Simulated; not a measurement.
# A C(100) slab cut from the Fd-3m phase: a line through an energy map

Computed with an electronic-structure code (DFT LDA, scalar-relativistic, plane waves, PAW, unless a step's input says otherwise).

### Step 1. The system as given

The structure is monoclinic, space group Pm (No. 6). Conventional cell: a = 4.995 Å, b = 2.497 Å, c = 20.566 Å, α = 90.00°, β = 90.00°, γ = 90.00°. Around C (site symmetry m) lie 2 H at 1.04 Å. C (site symmetry m) is surrounded by 4 C at 1.53 Å. C (site symmetry m) is surrounded by 4 C at 1.50 to 1.53 Å. C (site symmetry m) has 4 C at 1.51 to 1.53 Å as nearest neighbours.

Coordinates:

```cif
data_structure
_symmetry_space_group_name_H-M 'P 1'
_symmetry_Int_Tables_number 1
_cell_length_a 2.4973
_cell_length_b 4.9946
_cell_length_c 20.5659
_cell_angle_alpha 90.000
_cell_angle_beta 90.000
_cell_angle_gamma 90.000
_cell_volume 256.52
loop_
_atom_site_label
_atom_site_type_symbol
_atom_site_fract_x
_atom_site_fract_y
_atom_site_fract_z
_atom_site_occupancy
C1 C 0.00000 0.25000 0.22622 1
C2 C 0.00000 0.75000 0.22622 1
C3 C 0.00000 0.50000 0.26915 1
C4 C 0.00000 0.00000 0.26915 1
C5 C 0.50000 0.50000 0.31208 1
C6 C 0.50000 0.00000 0.31208 1
C7 C 0.50000 0.75000 0.35502 1
C8 C 0.50000 0.25000 0.35502 1
C9 C 0.00000 0.75382 0.39550 1
C10 C 0.00000 0.24603 0.39588 1
C11 C 0.00000 0.99774 0.44089 1
C12 C 0.00000 0.50129 0.43322 1
C13 C 0.50000 0.99658 0.48481 1
C14 C 0.50000 0.50332 0.47167 1
C15 C 0.50000 0.26329 0.52025 1
C16 C 0.50000 0.73041 0.52289 1
C17 C 0.00000 0.36309 0.54753 1
C18 C 0.00000 0.63422 0.54753 1
H1 H 0.71561 0.25043 0.18907 1
H2 H 0.28439 0.25043 0.18907 1
H3 H 0.28439 0.74957 0.18907 1
H4 H 0.71561 0.74957 0.18907 1
```

This is the start of the line's first point, built on a substrate relaxed beforehand with the same method.

### Step 2. The scan

Atoms count from 1 in the order of the input.

Two atoms of the surface dimers are held at set heights.

First coordinate, height of C17 above its place in the flat dimer: 7 values from −0.431 to 0.417 Å. Second coordinate, height of C18 above its place in the flat dimer: 7 values from −0.431 to 0.417 Å.

Relaxed at each point: all atoms of the upper layers, but for the two heights. Points are written as (first, second).

### Step 3. Grid point (−0.292 Å, −0.292 Å)

Contents of input.yaml:

```yaml
crystal:
  lattice:
    - [2.497315497, 0.0, 0.0]
    - [0.0, 4.9946309939, 0.0]
    - [0.0, 0.0, 20.5658806949]
  atoms:
    - { symbol: C, position: [0.0, 0.25, 0.2262196243] }
    - { symbol: C, position: [0.0, 0.75, 0.2262196243] }
    - { symbol: C, position: [0.0, 0.5, 0.2691516229] }
    - { symbol: C, position: [0.0, 0.0, 0.2691516229] }
    - { symbol: C, position: [0.5, 0.5, 0.3120836215] }
    - { symbol: C, position: [0.5, 0.0, 0.3120836215] }
    - { symbol: C, position: [0.5, 0.75, 0.3550156201] }
    - { symbol: C, position: [0.5, 0.25, 0.3550156201] }
    - { symbol: C, position: [0.0, 0.7538220242, 0.3955038354] }
    - { symbol: C, position: [0.0, 0.2460267703, 0.3958787543] }
    - { symbol: C, position: [0.0, -0.0022642358, 0.4408903579] }
    - { symbol: C, position: [0.0, 0.5012852892, 0.4332174278] }
    - { symbol: C, position: [0.5, -0.0034172102, 0.4848146548] }
    - { symbol: C, position: [0.5, 0.5033198089, 0.471669838] }
    - { symbol: C, position: [0.5, 0.2632935994, 0.5202488753] }
    - { symbol: C, position: [0.5, 0.7304078017, 0.5228936504] }
    - { symbol: C, position: [0.0, 0.3630859869, 0.5475344195] }
    - { symbol: C, position: [0.0, 0.634216098, 0.5475344195] }
    - { symbol: H, position: [-0.2843917683, 0.2504266612, 0.1890712551] }
    - { symbol: H, position: [0.2843917683, 0.2504266612, 0.1890712551] }
    - { symbol: H, position: [0.2843917683, 0.7495733388, 0.1890712551] }
    - { symbol: H, position: [-0.2843917683, 0.7495733388, 0.1890712551] }
basis:
  ecutwfc: 420
kpoints:
  mp_grid: { grid: [10, 5, 1] }
hamiltonian:
  xc: lda
scf:
  occupations: { method: gaussian, width: 0.05 }
output:
  forces: true
  eigenvalues: true
relax:
  adjacent_minimum: "off"
  f_tol: 0.03
  max_steps: 30
  constraints:
    - { sites: [0, 1, 2, 3, 4, 5, 6, 7, 18, 19, 20, 21] }
    - { sites: [16, 17], fix: z }
efield:
  axis: 3
  dipole_correction: true
  ramp_width: 0.04
```

Launch:

```
> dft run input.yaml --threads 4 --pin off --max-ram 12288MiB --backend cpu --events-out ev --progress --plain --runs-dir out
```

**Question.** How long does this run take on 4 threads of Arm Neoverse V2, shared host, and how much memory does it need?

About 27 s, with a peak of 0.71 GiB.
